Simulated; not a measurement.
# C2HCl3Hf: one molecule under many settings, part 2 of 2

Gaussian basis; the settings change from run to run. Earlier steps stand in the parts before.

## 7. B2GP-PLYP/def2-mTZVPP

This run has atoms shaken by 0.15 Å.

Contents of in.yaml:

```yaml
crystal:
  periodic: [false, false, false]
  atoms:
    - {symbol: C, position_ang: [0.093577, -2.073117, -0.758530]}
    - {symbol: C, position_ang: [0.004985, -1.095636, 0.102905]}
    - {symbol: Hf, position_ang: [0.147224, 1.016896, 0.193077]}
    - {symbol: Cl, position_ang: [1.649335, 1.394364, 1.793589]}
    - {symbol: Cl, position_ang: [0.662588, 2.309668, -1.410118]}
    - {symbol: Cl, position_ang: [-2.149537, 1.580469, 1.086544]}
    - {symbol: H, position_ang: [0.019422, -2.975644, -0.834576]}
basis:
  gaussian: {orbitals: def2-mTZVPP}
hamiltonian: {xc: {name: B2GP-PLYP}}
```

Run with:

```console
$ dft run in.yaml --threads 4 --pin off --events-out ev --progress --plain --max-ram 10444MiB
```

The program printed:

```text
Functional definition: B2GP-PLYP
  name "B2GP-PLYP"
  cite "Karton, Tarnopolsky, Lamère, Schatz & Martin, J. Phys. Chem. A 112, 12868 (2008) doi:10.1021/jp801805p"
  cite "Becke, Phys. Rev. A 38, 3098 (1988) doi:10.1103/PhysRevA.38.3098"
  cite "Lee, Yang & Parr, Phys. Rev. B 37, 785 (1988) doi:10.1103/PhysRevB.37.785"
  parameter a = 0.65
  parameter c = 0.36
  exchange = (1 - a)*b88_x + a*exact_x
  correlation = (1 - c)*lyp_c + c*(mp2_os + mp2_ss)
1523 factors; integrals over basis functions are off by at most 7.1e-4 eV
mean field evaluation 1: about -40931.6230 eV, gradient 3.7e1 eV
mean field evaluation 2: about -40931.7071 eV, gradient 3.7e1 eV
mean field evaluation 4: about -40935.2732 eV, gradient 6.5e0 eV
mean field evaluation 8: about -40935.3933 eV, gradient 1.1e0 eV
mean field evaluation 16: about -40935.3965 eV, gradient 1.5e-3 eV
mean field -40935.39648324 eV, -1504.3480737508 hartree, gradient 4.4e-6 eV, S^2 0.000000; 0 other end points of the search recorded, 0 dependent functions left out
17 core orbitals not correlated: weight in the atoms' cores, before any rotation towards them, 1.000 or more for the frozen orbitals, at most 0.000 for the correlated occupied ones
reference -40935.39662779 eV, -1504.3480790630 hartree; 21, 21 occupied and 122, 122 virtual orbitals, 1523 factors
second order -31.62963117 eV of doubles, -0.00000000 eV of singles
Total energy: -40946.78329502 eV, -1504.7665313653 hartree
```

Run time: 5.5 s. Hardware: 4 threads of Arm Neoverse V2, shared host; peak memory 0.45 GiB.

## 8. r2SCAN0/def2-mTZVP

This run has charge +1, multiplicity 2, finite nuclei.

Contents of in.yaml:

```yaml
crystal:
  periodic: [false, false, false]
  atoms:
    - {symbol: C, position_ang: [0.037392, -2.157281, -0.647116]}
    - {symbol: C, position_ang: [0.016268, -0.993807, -0.298351]}
    - {symbol: Hf, position_ang: [-0.018761, 1.065247, 0.319422]}
    - {symbol: Cl, position_ang: [1.519885, 1.327487, 2.038063]}
    - {symbol: Cl, position_ang: [0.554673, 2.375934, -1.509044]}
    - {symbol: Cl, position_ang: [-2.165471, 1.562200, 1.050687]}
    - {symbol: H, position_ang: [0.056015, -3.179770, -0.953661]}
basis:
  gaussian: {orbitals: def2-mTZVP, nuclear_model: gaussian}
total_charge: 1
magnetization: {spin_polarized: true, initial_magnetization: 1}
hamiltonian: {xc: {name: r2SCAN0}}
```

Same command.

The program printed:

```text
Functional definition: r2SCAN0
  name "r2SCAN0"
  cite "Bursch, Neugebauer, Ehlert & Grimme, J. Chem. Phys. 156, 134105 (2022) doi:10.1063/5.0086040"
  cite "Furness, Kaplan, Ning, Perdew & Sun, J. Phys. Chem. Lett. 11, 8208 (2020) doi:10.1021/acs.jpclett.0c02405"
  cite "Furness, Kaplan, Ning, Perdew & Sun, J. Phys. Chem. Lett. 11, 9248 (2020) doi:10.1021/acs.jpclett.0c03077"
  parent r2scan
  parameter a = 0.25
  parameter k0 = 0.174
  parameter k1 = 0.065
  parameter a1 = 4.9479
  exchange = (1 - a)*r2scan_x(k0 = k0, k1 = k1, a1 = a1) + a*exact_x
  correlation = r2scan_c
1345 factors; integrals over basis functions are off by at most 8.6e-4 eV
mean field evaluation 1: about -40946.7466 eV, gradient 3.9e1 eV
mean field evaluation 2: about -40873.1216 eV, gradient 1.1e2 eV
mean field evaluation 4: about -40951.4888 eV, gradient 2.3e1 eV
mean field evaluation 8: about -40955.2455 eV, gradient 8.1e-1 eV
mean field evaluation 16: about -40955.2908 eV, gradient 1.5e-2 eV
mean field evaluation 32: about -40955.2908 eV, gradient 5.0e-4 eV
mean field evaluation 64: about -40955.2908 eV, gradient 2.9e-4 eV
mean field evaluation 96: about -40954.3493 eV, gradient 8.2e0 eV
mean field evaluation 128: about -40955.1701 eV, gradient 1.1e0 eV
mean field -40955.29085154 eV, -1505.0791783011 hartree, gradient 7.2e-6 eV, S^2 0.758324; 16 other end points of the search recorded, 0 dependent functions left out
reference -40955.29086328 eV, -1505.0791787323 hartree; 38, 37 occupied and 105, 106 virtual orbitals, 1345 factors
Total energy: -40955.29086328 eV, -1505.0791787323 hartree
```

It took 4.3 min on 4 threads of Arm Neoverse V2, shared host; peak memory 0.97 GiB.

⟨S²⟩ 0.758.

## 9. SVWN5/def2-TZVP

Set apart from the defaults: coordinates scaled by 1.12, density fitting with def2-universal-jkfit, finite nuclei, relativity set to scalar, high accuracy.

Contents of in.yaml:

```yaml
crystal:
  periodic: [false, false, false]
  atoms:
    - {symbol: C, position_ang: [0.041879, -2.416155, -0.724770]}
    - {symbol: C, position_ang: [0.018220, -1.113063, -0.334153]}
    - {symbol: Hf, position_ang: [-0.021012, 1.193077, 0.357752]}
    - {symbol: Cl, position_ang: [1.702271, 1.486786, 2.282630]}
    - {symbol: Cl, position_ang: [0.621233, 2.661047, -1.690129]}
    - {symbol: Cl, position_ang: [-2.425328, 1.749663, 1.176769]}
    - {symbol: H, position_ang: [0.062737, -3.561343, -1.068100]}
basis:
  gaussian: {orbitals: def2-TZVP, fitting: {mean_field: def2-universal-jkfit}, nuclear_model: gaussian}
hamiltonian: {xc: {name: SVWN5}, pseudopotentials: {relativity: scalar}}
accuracy: high
output: {forces: true}
```

Same command.

The program printed:

```text
Functional definition: SVWN5
  name "SVWN5"
  cite "Dirac, Proc. Camb. Phil. Soc. 26, 376 (1930) doi:10.1017/S0305004100016108"
  cite "Slater, Phys. Rev. 81, 385 (1951) doi:10.1103/PhysRev.81.385"
  cite "Vosko, Wilk & Nusair, Can. J. Phys. 58, 1200 (1980) doi:10.1139/p80-159"
  exchange = slater_x
  correlation = vwn5_c
779 factors; integrals over basis functions are off by at most 3.5e-1 eV
mean field evaluation 1: about -40919.2547 eV, gradient 5.7e1 eV
mean field evaluation 2: about -40628.9049 eV, gradient 3.1e2 eV
mean field evaluation 4: about -40924.7000 eV, gradient 3.8e1 eV
mean field evaluation 8: about -40928.9789 eV, gradient 5.3e-1 eV
mean field evaluation 16: about -40928.9809 eV, gradient 2.2e-4 eV
mean field -40928.98093272 eV, -1504.1123066179 hartree, gradient 1.8e-8 eV, S^2 0.000000; 0 other end points of the search recorded, 0 dependent functions left out
the calculation of the forces begins
reference -40928.98093653 eV, -1504.1123067578 hartree; 38, 38 occupied and 181, 181 virtual orbitals, 779 factors
Total energy: -40928.98093653 eV, -1504.1123067578 hartree
Relativity: scalar
Atom 0 at     0.041879    -2.416155    -0.724770 Å, force    -0.099067     5.485346     1.644195 eV/Å
Atom 1 at     0.018220    -1.113063    -0.334153 Å, force     0.100442    -5.345065    -1.601487 eV/Å
Atom 2 at    -0.021012     1.193077     0.357752 Å, force     0.006506    -0.321345    -0.095557 eV/Å
Atom 3 at     1.702271     1.486786     2.282630 Å, force    -2.071729    -0.340997    -2.310309 eV/Å
Atom 4 at     0.621233     2.661047    -1.690129 Å, force    -0.772260    -1.752648     2.465234 eV/Å
Atom 5 at    -2.425328     1.749663     1.176769 Å, force     2.889855    -0.657240    -0.981043 eV/Å
Atom 6 at     0.062737    -3.561343    -1.068100 Å, force    -0.053748     2.931949     0.878967 eV/Å
Dipole moment:     0.007580    -0.427058    -0.128138 e Å
```

It took 3.1 s on 4 threads of Arm Neoverse V2, shared host; peak memory 0.36 GiB.

Largest force 5.727 eV/Å, dipole 2.14 D.

## 10. rPW86-PBE/def2-SVP

Set apart from the defaults: coordinates scaled by 0.92, rVV10 dispersion.

Contents of in.yaml:

```yaml
crystal:
  periodic: [false, false, false]
  atoms:
    - {symbol: C, position_ang: [0.034400, -1.984699, -0.595347]}
    - {symbol: C, position_ang: [0.014966, -0.914302, -0.274483]}
    - {symbol: Hf, position_ang: [-0.017260, 0.980027, 0.293868]}
    - {symbol: Cl, position_ang: [1.398294, 1.221288, 1.875018]}
    - {symbol: Cl, position_ang: [0.510299, 2.185860, -1.388320]}
    - {symbol: Cl, position_ang: [-1.992234, 1.437224, 0.966632]}
    - {symbol: H, position_ang: [0.051534, -2.925389, -0.877368]}
basis:
  gaussian: {orbitals: def2-SVP}
hamiltonian: {xc: {name: rPW86-PBE}, dispersion: rvv10}
```

Same command.

The program printed:

```text
Functional definition: rPW86-PBE+rVV10
  name "rPW86-PBE+rVV10"
  cite "Murray, Lee & Langreth, J. Chem. Theory Comput. 5, 2754 (2009) doi:10.1021/ct900365q"
  cite "Perdew, Burke & Ernzerhof, Phys. Rev. Lett. 77, 3865 (1996) doi:10.1103/PhysRevLett.77.3865"
  cite "Vydrov & Van Voorhis, J. Chem. Phys. 133, 244103 (2010) doi:10.1063/1.3521275"
  cite "Sabatini, Gorni & de Gironcoli, Phys. Rev. B 87, 041108(R) (2013) doi:10.1103/PhysRevB.87.041108"
  parent "pbe"
  exchange = rpw86_x
  correlation = pbe_c + rvv10(6.3, 0.0093)
1273 factors; their error is unknown
mean field evaluation 1: about -40975.1412 eV, gradient 5.8e1 eV
mean field evaluation 2: about -40940.9920 eV, gradient 1.2e2 eV
mean field evaluation 4: about -40983.2330 eV, gradient 2.5e1 eV
mean field evaluation 8: about -40984.8224 eV, gradient 9.1e-2 eV
mean field evaluation 16: about -40984.7321 eV, gradient 4.8e-5 eV
mean field -40984.73209154 eV, -1506.1611239148 hartree, gradient 4.8e-5 eV, S^2 0.000000; 0 other end points of the search recorded, 0 dependent functions left out
reference -40984.73225303 eV, -1506.1611298494 hartree; 38, 38 occupied and 81, 81 virtual orbitals, 1273 factors
Total energy: -40984.73225303 eV, -1506.1611298494 hartree
```

Wall time 5.5 s (4 threads of Arm Neoverse V2, shared host); peak memory 0.27 GiB.

## 11. All runs side by side

| level | charge | multiplicity | geometry | functions | energy (eV) | time |
| --- | --- | --- | --- | --- | --- | --- |
| revPBE/x2c-TZVPPall | 0 | 1 | relaxed | 299 | -450143.748 | 6.5 s |
| B3LYP5/def2-TZVP | 0 | 1 | shaken | 219 | -40962.638 | 6.5 s |
| wB97X/def2-TZVPD | 1 | 2 | scaled | 264 | -40960.159 | 7.8 min |
| wPBEh/def2-TZVPD | -1 | 2 | shaken | 264 | -40955.820 | 59 s |
| revPBE/def2-TZVPD | 1 | 2 | relaxed | 264 | -40956.345 | 3.3 min |
| B2GP-PLYP/def2-mTZVPP | 0 | 1 | shaken | 160 | -40946.783 | 5.5 s |
| r2SCAN0/def2-mTZVP | 1 | 2 | relaxed | 143 | -40955.291 | 4.3 min |
| SVWN5/def2-TZVP | 0 | 1 | scaled | 219 | -40928.981 | 3.1 s |
| rPW86-PBE/def2-SVP | 0 | 1 | scaled | 119 | -40984.732 | 5.5 s |

## 12. What came out

This closing draws on all 2 parts.

```
quantity                      value
    runs                          9
quickest     SVWN5/def2-TZVP, 3.1 s
 slowest  wB97X/def2-TZVPD, 7.8 min
```

**Reading.** The runs differ in state or geometry as well as level, so their energies can't be set against each other. Run time spans a factor of 153, from SVWN5/def2-TZVP to wB97X/def2-TZVPD. The jobs differ in tasks and options as well as level. At the PBE0-D4/def2-TZVP geometry and in the same state, runs without warnings or point charges leave forces up to 1.46 eV/Å (revPBE/x2c-TZVPPall), against 28.1 eV/Å where the atoms were moved.
